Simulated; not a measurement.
# Ge2SbO3: one candidate of a structure search, part 4 of 4

Aim: relax a trial structure of Ge2SbO3 and see where it ends.

DFT PBE, scalar-relativistic, plane waves, PAW.

## 8. Second relaxation, mesh chosen anew

Input file input.yaml:

```yaml
crystal:
  lattice:
    - [2.3001382008, -6.7454312917, 0.0]
    - [2.3001382008, 6.7454312917, 0.0]
    - [0.0, 0.0, 3.1996697613]
  atoms:
    - { symbol: Ge, position: [0.0, 0.5, 0.5] }
    - { symbol: Ge, position: [0.5, 0.0, 0.5] }
    - { symbol: Sb, position: [0.5, 0.5, 0.0] }
    - { symbol: O, position: [0.3322210973, 0.6677789027, 0.0] }
    - { symbol: O, position: [0.6677789027, 0.3322210973, 0.0] }
    - { symbol: O, position: [0.0, 0.0, 0.5] }
basis:
  ecutwfc: 420
kpoints:
  mp_grid: { grid: [10, 10, 12] }
hamiltonian:
  xc: pbe
scf:
  occupations: { method: gaussian, width: 0.1 }
output:
  forces: true
  stress: true
  eigenvalues: true
relax:
  adjacent_minimum: "off"
  f_tol: 0.01
  max_steps: 80
  cell: { stress_tol: 0.05 }
```

Started as:

```bash
dft run input.yaml --threads 1 --pin off --max-ram 2560MiB --backend cpu --events-out ev --progress --plain --runs-dir out
```

Output:

```text
Warning: RAYON_NUM_THREADS=1 ignored (pool sized by the plan → 1); use --threads N
Engine: dft, x86_64-unknown-linux-gnu
Pseudopotentials: kind: paw
Pseudopotential: Ge, paw, valence charge 14, recommended cutoff 420 eV (normal), Ge.paw
Pseudopotential: Sb, paw, valence charge 15, recommended cutoff 420 eV (normal), Sb.paw
Pseudopotential: O, paw, valence charge 6, recommended cutoff 420 eV (normal), O.paw
Functional definition: PBE
  parameter kappa = 0.804
  parameter beta = 0.06672455060314922
  exchange = pbe_x(kappa = kappa, mu = beta*pi^2/3)
  correlation = pbe_c(beta = beta)
Crystal: 6 atoms, lattice volume = 99.288 Å³
Basis set: ecut = 420 eV, 1931 PW (Γ), exchange–correlation on 96×96×48 points (8 copies of the dense FFT grid, shifted against one another)
Bands: 37, of which v1, the nominal top of the filled ones, is band 31 counted from 1 (30 counted from 0)
Symmetry: 8 space group operations
Space group: Cmmm (ITA 65), of the structure as read, at distance tolerance 4.6e-5 Å
k-points: 217 of 1200
Non-local potential: Ge, projectors of the file, l = 0: 2, l = 1: 2, l = 2: 3, l = 3: 1
Non-local potential: Sb, projectors of the file, l = 0: 2, l = 1: 2, l = 2: 2, l = 3: 2
Non-local potential: O, projectors of the file, l = 0: 2, l = 1: 2, l = 2: 1
PAW form: soft (Blöchl's): semilocal exchange-correlation on the pseudo side does not see the compensation charge
PAW one-centre angular grid: Ge, 590 points (default); XC on 64 Gauss nodes
PAW one-centre angular grid: Sb, 590 points (default); XC on 64 Gauss nodes
PAW one-centre angular grid: O, 110 points (default); XC on 64 Gauss nodes
Initial density: superposition of atomic densities (neutral atoms: chi_scale 0, normalization atom), corrected by the library's trained network
Initial wavefunctions: pseudopotential atomic-orbital guess
Functional: x = pbe(κ = 0.804, μ = 0.2195149727645171), c = pbe(β = 0.06672455060314922)
SCF iter   1: F=—  HF=-16770.635930 eV  |F-HF|=—  |Δ(HF+E_count)|=         —  Δρ=5.55e-3  dr2=4.72e-2  ethr=1.77e-3  ⟨swp⟩=6.0  Hψ=32671  notcnv=0  defer=4
preconditioner: auto → LDOS  [metal: Δε(μ)=0.012 eV  Ē_g=19.935 eV  σ=0.100 eV  W_gap=0.07  n_scr=26 (ndim 8)  ℏωp=29.1 eV  f_vac=0.048  D(μ)=1.63/eV (n_scr^D=6)  β→1.0]
SCF iter   2: F=—  HF=-16770.630899 eV  |F-HF|=—  |Δ(HF+E_count)|=   5.03e-3  Δρ=5.54e-3  dr2=3.66e-2  ethr=7.74e-5  ⟨swp⟩=2.1  Hψ=13254  notcnv=0  defer=266
SCF iter   3: F=—  HF=-16770.626947 eV  |F-HF|=—  |Δ(HF+E_count)|=   3.95e-3  Δρ=2.35e-3  dr2=6.28e-3  ethr=6.00e-5  ⟨swp⟩=2.0  Hψ=11170  notcnv=0  defer=267
SCF iter   4: F=—  HF=-16770.626076 eV  |F-HF|=—  |Δ(HF+E_count)|=   8.71e-4  Δρ=4.66e-4  dr2=2.33e-4  ethr=1.03e-5  ⟨swp⟩=2.0  Hψ=8674  notcnv=0  defer=266
SCF iter   5: F=—  HF=-16770.626061 eV  |F-HF|=—  |Δ(HF+E_count)|=   1.53e-5  Δρ=8.45e-5  dr2=8.54e-6  ethr=3.82e-7  ⟨swp⟩=2.0  Hψ=9521  notcnv=0  defer=266
SCF iter   6: F=—  HF=-16770.626015 eV  |F-HF|=—  |Δ(HF+E_count)|=   4.52e-5  Δρ=2.28e-5  dr2=3.32e-7  ethr=1.40e-8  ⟨swp⟩=2.0  Hψ=13386  notcnv=0  defer=167
SCF iter   7: F=-16770.626015 eV  HF=-16770.626016 eV  |F-HF|=2.29e-8  |Δ(HF+E_count)|=   1.15e-7  Δρ=7.85e-6  dr2=6.54e-8  ethr=1.64e-10  ⟨swp⟩=8.5  Hψ=35830  notcnv=0
SCF 1 converged in 7 iterations: F = -16770.626015 eV  dr2 = 6.54e-8
relax step   1: F+E_penalty+E_count = -16770.62601549 eV  Δ(F+E_penalty+E_count) = +0.000e0 eV  max|allowed force component| = 2.040e-2 eV/Å  Δτ_max = 0.0000 Å  P = +0.170 GPa  Ω = 99.288 Å³  (7 SCF iters, dr2 threshold 1.00e-7 eV, accepted)
Crystal: 6 atoms, lattice volume = 99.474 Å³
Basis set: ecut = 420 eV, 1943 PW (Γ), exchange–correlation on 96×96×48 points (8 copies of the dense FFT grid, shifted against one another)
Initial density: handed on by an earlier stage of this run
Initial wavefunctions: those handed on with the density
iter 1 solved again at ethr=2.06e-7 eV; its pass at ethr=3.10e-3 eV (dr2=1.26e-4 eV) is discarded
SCF iter   1: F=—  HF=-16770.626091 eV  |F-HF|=—  |Δ(HF+E_count)|=         —  Δρ=3.57e-4  dr2=1.37e-4  ethr=2.06e-7  ⟨swp⟩=3.0  Hψ=39151  notcnv=0
preconditioner: auto → LDOS  [metal: Δε(μ)=0.005 eV  Ē_g=19.895 eV  σ=0.100 eV  W_gap=0.03  n_scr=26 (ndim 8)  ℏωp=29.1 eV  f_vac=0.050  D(μ)=1.68/eV (n_scr^D=6)  β→1.0]
SCF iter   2: F=—  HF=-16770.626033 eV  |F-HF|=—  |Δ(HF+E_count)|=   5.74e-5  Δρ=2.74e-4  dr2=8.75e-5  ethr=2.06e-7  ⟨swp⟩=2.0  Hψ=10985  notcnv=0
SCF iter   3: F=—  HF=-16770.626025 eV  |F-HF|=—  |Δ(HF+E_count)|=   7.96e-6  Δρ=1.43e-4  dr2=2.43e-5  ethr=1.44e-7  ⟨swp⟩=2.0  Hψ=10972  notcnv=0
SCF iter   4: F=—  HF=-16770.626022 eV  |F-HF|=—  |Δ(HF+E_count)|=   3.06e-6  Δρ=3.38e-5  dr2=1.38e-6  ethr=3.99e-8  ⟨swp⟩=2.0  Hψ=8516  notcnv=0
SCF iter   5: F=-16770.626022 eV  HF=-16770.626022 eV  |F-HF|=3.05e-8  |Δ(HF+E_count)|=   1.68e-7  Δρ=5.81e-6  dr2=4.70e-8  ethr=5.34e-10  ⟨swp⟩=5.1  Hψ=29900  notcnv=0
SCF 2 converged in 5 iterations: F = -16770.626022 eV  dr2 = 4.70e-8
relax step   2: F+E_penalty+E_count = -16770.62602218 eV  Δ(F+E_penalty+E_count) = -6.696e-6 eV  max|allowed force component| = 1.680e-2 eV/Å  Δτ_max = 0.0023 Å  P = +0.018 GPa  Ω = 99.474 Å³  energy of the carried Pulay correction = -4.416e-4 eV  (5 SCF iters, dr2 threshold 3.26e-7 eV, accepted)
Crystal: 6 atoms, lattice volume = 99.431 Å³
iter 1 solved again at ethr=1.60e-7 eV; its pass at ethr=3.10e-3 eV (dr2=9.77e-5 eV) is discarded
SCF iter   1: F=—  HF=-16770.626268 eV  |F-HF|=—  |Δ(HF+E_count)|=         —  Δρ=3.29e-4  dr2=8.97e-5  ethr=1.60e-7  ⟨swp⟩=2.0  Hψ=35970  notcnv=0
preconditioner: auto → LDOS  [metal: Δε(μ)=0.007 eV  Ē_g=19.895 eV  σ=0.100 eV  W_gap=0.04  n_scr=26 (ndim 8)  ℏωp=29.1 eV  f_vac=0.050  D(μ)=1.65/eV (n_scr^D=6)  β→1.0]
SCF iter   2: F=—  HF=-16770.626221 eV  |F-HF|=—  |Δ(HF+E_count)|=   4.70e-5  Δρ=2.73e-4  dr2=8.14e-5  ethr=1.47e-7  ⟨swp⟩=2.0  Hψ=11002  notcnv=0
SCF iter   3: F=—  HF=-16770.626212 eV  |F-HF|=—  |Δ(HF+E_count)|=   8.88e-6  Δρ=9.83e-5  dr2=1.16e-5  ethr=1.33e-7  ⟨swp⟩=2.0  Hψ=10942  notcnv=0
SCF iter   4: F=—  HF=-16770.626210 eV  |F-HF|=—  |Δ(HF+E_count)|=   1.96e-6  Δρ=2.16e-5  dr2=5.20e-7  ethr=1.91e-8  ⟨swp⟩=2.0  Hψ=8541  notcnv=0
SCF iter   5: F=-16770.626210 eV  HF=-16770.626210 eV  |F-HF|=1.81e-8  |Δ(HF+E_count)|=   5.32e-8  Δρ=4.56e-6  dr2=1.82e-8  ethr=1.27e-10  ⟨swp⟩=3.0  Hψ=30166  notcnv=0
SCF 3 converged in 5 iterations: F = -16770.626210 eV  dr2 = 1.82e-8
relax step   3: F+E_penalty+E_count = -16770.62621036 eV  Δ(F+E_penalty+E_count) = -1.882e-4 eV  max|allowed force component| = 4.521e-3 eV/Å  Δτ_max = 0.0016 Å  P = +0.065 GPa  Ω = 99.431 Å³  energy of the carried Pulay correction = -3.390e-4 eV  (5 SCF iters, dr2 threshold 7.72e-8 eV, accepted)
Crystal: 6 atoms, lattice volume = 99.506 Å³
iter 1 solved again at ethr=1.39e-8 eV; its pass at ethr=3.10e-3 eV (dr2=8.48e-6 eV) is discarded
SCF iter   1: F=—  HF=-16770.626106 eV  |F-HF|=—  |Δ(HF+E_count)|=         —  Δρ=8.91e-5  dr2=6.25e-6  ethr=1.39e-8  ⟨swp⟩=2.6  Hψ=36336  notcnv=0
preconditioner: auto → LDOS  [metal: Δε(μ)=0.003 eV  Ē_g=19.890 eV  σ=0.100 eV  W_gap=0.02  n_scr=26 (ndim 8)  ℏωp=29.1 eV  f_vac=0.050  D(μ)=1.66/eV (n_scr^D=6)  β→1.0]
SCF iter   2: F=—  HF=-16770.626058 eV  |F-HF|=—  |Δ(HF+E_count)|=   4.87e-5  Δρ=5.37e-5  dr2=2.38e-6  ethr=1.02e-8  ⟨swp⟩=2.0  Hψ=11387  notcnv=0
SCF iter   3: F=—  HF=-16770.626057 eV  |F-HF|=—  |Δ(HF+E_count)|=   2.87e-7  Δρ=2.31e-5  dr2=6.56e-7  ethr=3.90e-9  ⟨swp⟩=2.6  Hψ=14382  notcnv=0
SCF iter   4: F=—  HF=-16770.626057 eV  |F-HF|=—  |Δ(HF+E_count)|=   6.85e-8  Δρ=7.78e-6  dr2=4.74e-8  ethr=1.08e-9  ⟨swp⟩=2.0  Hψ=8630  notcnv=0
SCF iter   5: F=-16770.626057 eV  HF=-16770.626057 eV  |F-HF|=4.69e-10  |Δ(HF+E_count)|=   8.09e-9  Δρ=1.46e-6  dr2=2.02e-9  ethr=5.96e-11  ⟨swp⟩=4.0  Hψ=25201  notcnv=0
SCF 4 converged in 5 iterations: F = -16770.626057 eV  dr2 = 2.02e-9
relax step   4: F+E_penalty+E_count = -16770.62605725 eV  Δ(F+E_penalty+E_count) = +1.531e-4 eV  max|allowed force component| = 3.301e-3 eV/Å  Δτ_max = 0.0005 Å  P = -0.009 GPa  Ω = 99.506 Å³  energy of the carried Pulay correction = -5.185e-4 eV  (5 SCF iters, dr2 threshold 3.64e-8 eV, accepted)
Initial wavefunctions: pseudopotential atomic-orbital guess (no wavefunctions were taken with the density)
iter 1 solved again at ethr=7.34e-8 eV; its pass at ethr=3.10e-3 eV (dr2=4.48e-5 eV) is discarded
SCF iter   1: F=—  HF=-16770.625982 eV  |F-HF|=—  |Δ(HF+E_count)|=         —  Δρ=1.82e-4  dr2=8.17e-7  ethr=7.34e-8  ⟨swp⟩=3.2  Hψ=53992  notcnv=0
preconditioner: auto → LDOS  [metal: Δε(μ)=0.003 eV  Ē_g=19.891 eV  σ=0.100 eV  W_gap=0.02  n_scr=26 (ndim 8)  ℏωp=29.1 eV  f_vac=0.050  D(μ)=1.66/eV (n_scr^D=6)  β→1.0]
SCF iter   2: F=—  HF=-16770.626553 eV  |F-HF|=—  |Δ(HF+E_count)|=   5.71e-4  Δρ=1.69e-5  dr2=2.68e-7  ethr=1.34e-9  ⟨swp⟩=2.0  Hψ=11473  notcnv=0
SCF iter   3: F=—  HF=-16770.626553 eV  |F-HF|=—  |Δ(HF+E_count)|=   4.30e-8  Δρ=1.52e-5  dr2=2.47e-7  ethr=4.39e-10  ⟨swp⟩=2.0  Hψ=11034  notcnv=0
SCF iter   4: F=—  HF=-16770.626553 eV  |F-HF|=—  |Δ(HF+E_count)|=   9.24e-9  Δρ=4.20e-6  dr2=1.46e-8  ethr=4.04e-10  ⟨swp⟩=2.0  Hψ=8501  notcnv=0
SCF iter   5: F=—  HF=-16770.626553 eV  |F-HF|=—  |Δ(HF+E_count)|=  1.82e-11  Δρ=6.52e-7  dr2=3.24e-10  ethr=2.40e-11  ⟨swp⟩=2.0  Hψ=10004  notcnv=0
SCF iter   6: F=-16770.626553 eV  HF=-16770.626553 eV  |F-HF|=7.28e-12  |Δ(HF+E_count)|=  2.36e-10  Δρ=1.05e-7  dr2=1.40e-11  ethr=1.00e-12  ⟨swp⟩=4.8  Hψ=27005  notcnv=0
SCF 5 converged in 6 iterations: F = -16770.626553 eV  dr2 = 1.40e-11
relax step   5: F+E_penalty+E_count = -16770.62655341 eV  Δ(F+E_penalty+E_count) = -4.962e-4 eV  max|allowed force component| = 3.409e-3 eV/Å  Δτ_max = 0.0000 Å  P = -0.000 GPa  Ω = 99.506 Å³  stress off target by 2.04e-2 GPa  SCF on the basis re-selected at this cell (its energy is not comparable with the rows above)  (6 SCF iters)
basis re-selected at this cell: Δ(F+E_penalty+E_count) = -4.962e-4 eV, ΔP = +0.009 GPa vs the last step (what re-selecting the basis moved, of the pressure what is left beyond the Pulay correction that the steps carried, after the strain that the cell walked since its last selection, with what the two solves' SCF thresholds leave and, on support functions, any second-order correction that the steps lacked; it is no measure of the basis error at this ecutwfc). This SCF's stress stands 2.04e-2 GPa from its target on what of the cell is left free (relax.cell.stress_tol is 5.00e-2 GPa) and its largest allowed force component is 3.41e-3 eV/Å (relax.f_tol is 1.00e-2 eV/Å): within both
SCF converged after 6 iterations
Free energy (F): -16770.626553 eV
Harris-Foulkes:  -16770.626553 eV  (|F-HF|=7.28e-12)
Internal energy: -16770.618258 eV  (E = F + TS)
E sigma→0 (E₀):  -16770.622406 eV
Entropy (-TS):   -0.008296 eV (-1.383 meV/atom)
Fermi energy:    8.142853 eV
--- Per-component energies (eV) ---
  E_band       = -531.191309
  E_kinetic    = 942.304952
  E_local      = -7903.280785  (includes V_loc(G=0)·N_el)
  E_nonlocal   = 1336.086674
  E_hartree    = 3401.602098
  E_xc         = -508.590122
  E_vxc        = -504.134535  (∫ρ·V_xc dr)
  E_paw        = -9076.506768  (= ΣΔE_a)
  E_vpaw       = -1205.379608  (= ΣTr[D̂ρ^β])
  E_aug_tail   = 0.007707  (compensation charges beyond the density's cutoff)
  E_ewald      = -4962.242016
  E_smearing   = -0.008296  (= −TS)
  E_closure    = -0.000000  (closes the sum)
  Σ components = -16770.626553   (vs F -16770.626553, Δ=0.00e0)
--- Forces (eV/Å), atoms counted from 1 ---
  atom   1  Ge     0.00000000     0.00000000     0.00000000
  atom   2  Ge    -0.00000000     0.00000000     0.00000000
  atom   3  Sb    -0.00000000     0.00000000     0.00000000
  atom   4  O      0.00000000    -0.00340881     0.00000000
  atom   5  O      0.00000000     0.00340881     0.00000000
  atom   6  O      0.00000000     0.00000000     0.00000000
  max |Σ_I F_I| component: 3.08e-29 eV/Å
--- Stress (GPa, compression-positive) ---
       -0.016028       0.000000       0.000000
        0.000000      -0.004595       0.000000
        0.000000       0.000000       0.020382
  P = ⅓ Tr σ = -0.0001 GPa (-0.001 kbar)
--- Band table (eV; the first three rows and the last of 217) ---
  k-point 0: bands = ["-21.6328", "-21.6013", "-21.5841", "-21.5632", "-21.5107", "-17.5716", "-17.3286", "-17.3076", "-17.2155", "-17.1981", "-17.1733", "-17.1672", "-16.9918", "-16.9707", "-16.8257", "-11.5586", "-10.9452", "-7.8576", "-2.6532", "-0.4343", "0.7979", "1.4255", "3.2390", "3.3287", "4.3667", "5.1825", "5.4670", "5.9115", "6.3714", "7.4672", "8.6613", "8.6925", "11.7173", "12.4051", "12.6066", "13.7122", "13.8033"]
  k-point 1: bands = ["-21.6289", "-21.6011", "-21.5803", "-21.5654", "-21.5129", "-17.5710", "-17.3343", "-17.3068", "-17.2118", "-17.1957", "-17.1749", "-17.1685", "-16.9924", "-16.9706", "-16.8245", "-11.5228", "-10.9115", "-7.8386", "-2.6461", "-0.5193", "0.8765", "1.4737", "3.2188", "3.3866", "3.9461", "5.2396", "5.4837", "5.9673", "6.6180", "7.3495", "8.5208", "8.9158", "11.6296", "12.0474", "12.4245", "12.8433", "13.8537"]
  k-point 2: bands = ["-21.6208", "-21.6006", "-21.5713", "-21.5673", "-21.5189", "-17.5694", "-17.3501", "-17.3047", "-17.2016", "-17.1893", "-17.1794", "-17.1719", "-16.9939", "-16.9702", "-16.8214", "-11.4217", "-10.8183", "-7.7865", "-2.6591", "-0.7090", "1.1093", "1.5868", "3.1803", "3.2115", "3.5507", "5.4041", "5.5002", "6.0378", "6.9742", "7.0478", "8.0174", "9.6013", "10.8268", "11.3694", "11.8479", "12.4819", "13.5400"]
  k-point 216: bands = ["-21.6077", "-21.5984", "-21.5956", "-21.5433", "-21.4937", "-17.5633", "-17.4132", "-17.2959", "-17.1965", "-17.1861", "-17.1640", "-17.1604", "-17.0001", "-16.9685", "-16.8073", "-10.9542", "-10.4022", "-7.5684", "-3.3591", "-0.1912", "0.6381", "1.5386", "2.6861", "4.4951", "4.9092", "5.1363", "5.1698", "6.0835", "6.3417", "6.4039", "7.1845", "7.3911", "8.6351", "9.6760", "12.0729", "12.3660", "13.5939"]
--- Relaxed structure (4 steps of the walk, 4 accepted, 1 SCFs on fresh bases) ---
  F+E_penalty+E_count = -16770.62655341 eV   max|allowed force component| = 3.409e-3 eV/Å   (the final SCF, on the basis selected at the relaxed cell)
  cell:  # Å, volume = 99.5061 Å³
    - [2.3043496113108355, -6.727484737726397, 0.0]
    - [2.3043496113108355, 6.727484737726397, 0.0]
    - [0.0, 0.0, 3.209360918992844]
  atoms:
    - { symbol: Ge, position: [0.0, 0.5, 0.5] }
    - { symbol: Ge, position: [0.5, 0.0, 0.5] }
    - { symbol: Sb, position: [0.5, 0.5, 0.0] }
    - { symbol: O, position: [0.33214126535374205, 0.6678587346462579, 0.0] }
    - { symbol: O, position: [0.6678587346462579, 0.33214126535374205, 0.0] }
    - { symbol: O, position: [8.285885489273346e-36, 8.285885489273346e-36, 0.5] }
```

Run time: 2.8 min. Hardware: 1 thread of Intel Xeon 6975P-C (Granite Rapids), shared host; peak memory 0.9 GiB.

Relaxation path:

| step | energy from step 1 (eV/cell) | largest force component (eV/Å) | pressure (GPa) | volume (Å³) |
| --- | --- | --- | --- | --- |
| 1 | 0.0000 | 0.0204 | 0.17 | 99.29 |
| 2 | 0.0000 | 0.0168 | 0.02 | 99.47 |
| 3 | -0.0002 | 0.0045 | 0.06 | 99.43 |
| 4 | 0.0000 | 0.0033 | -0.01 | 99.51 |
| 5 | -0.0005 | 0.0034 | 0.00 | 99.51 |

Step 1 is the start. Step 5 repeats the geometry before it on a plane-wave basis chosen anew for that cell, so its energy need not be comparable with the rows above.

Lengths and angles in the start's conventional setting:

|  | before | after | change |
| --- | --- | --- | --- |
| a (Å) | 4.600 | 4.609 | +0.2 % |
| b (Å) | 13.491 | 13.455 | -0.3 % |
| c (Å) | 3.200 | 3.209 | +0.3 % |
| volume (Å³/atom) | 16.55 | 16.58 | +0.2 % |
| shortest distance (Å) | 2.261 | 2.259 | -0.1 % |
| space group (0.01 Å) | Cmmm | Cmmm | same |

The run keeps the 8 symmetry operations of the start, so it could not have lowered the symmetry.

## 9. What came out

The summary covers parts 1 to 4. Changes of volume or cell count from the first structure of part 1.

```
                                                              quantity                                                                       value
                                symmetry at the end (tolerance 0.05 Å)                                                   space group Cmmm (No. 65)
                                                     conventional cell  a = 4.609 Å, b = 13.455 Å, c = 3.209 Å, α = 90.00°, β = 90.00°, γ = 90.00°
                                                                volume                                                               16.58 Å³/atom
energy over the elements (uncorrected; H, N, O, F and Cl as molecules)                                                               -0.21 eV/atom
                                                       gap on the mesh                                                                none (metal)
```

**Reading.** The space group Cmmm (No. 65) is kept, and the volume per atom grows by 6.6 % from the first guess. It lies below the elements, which doesn't yet make it stable: competing phases were not computed in this session. No finished test with a distortion of lower symmetry is shown, so the end may be a saddle point. The runs treat Sb without spin-orbit coupling. The final runs have no spin polarisation, so no magnetic state was tried and one may lie lower.
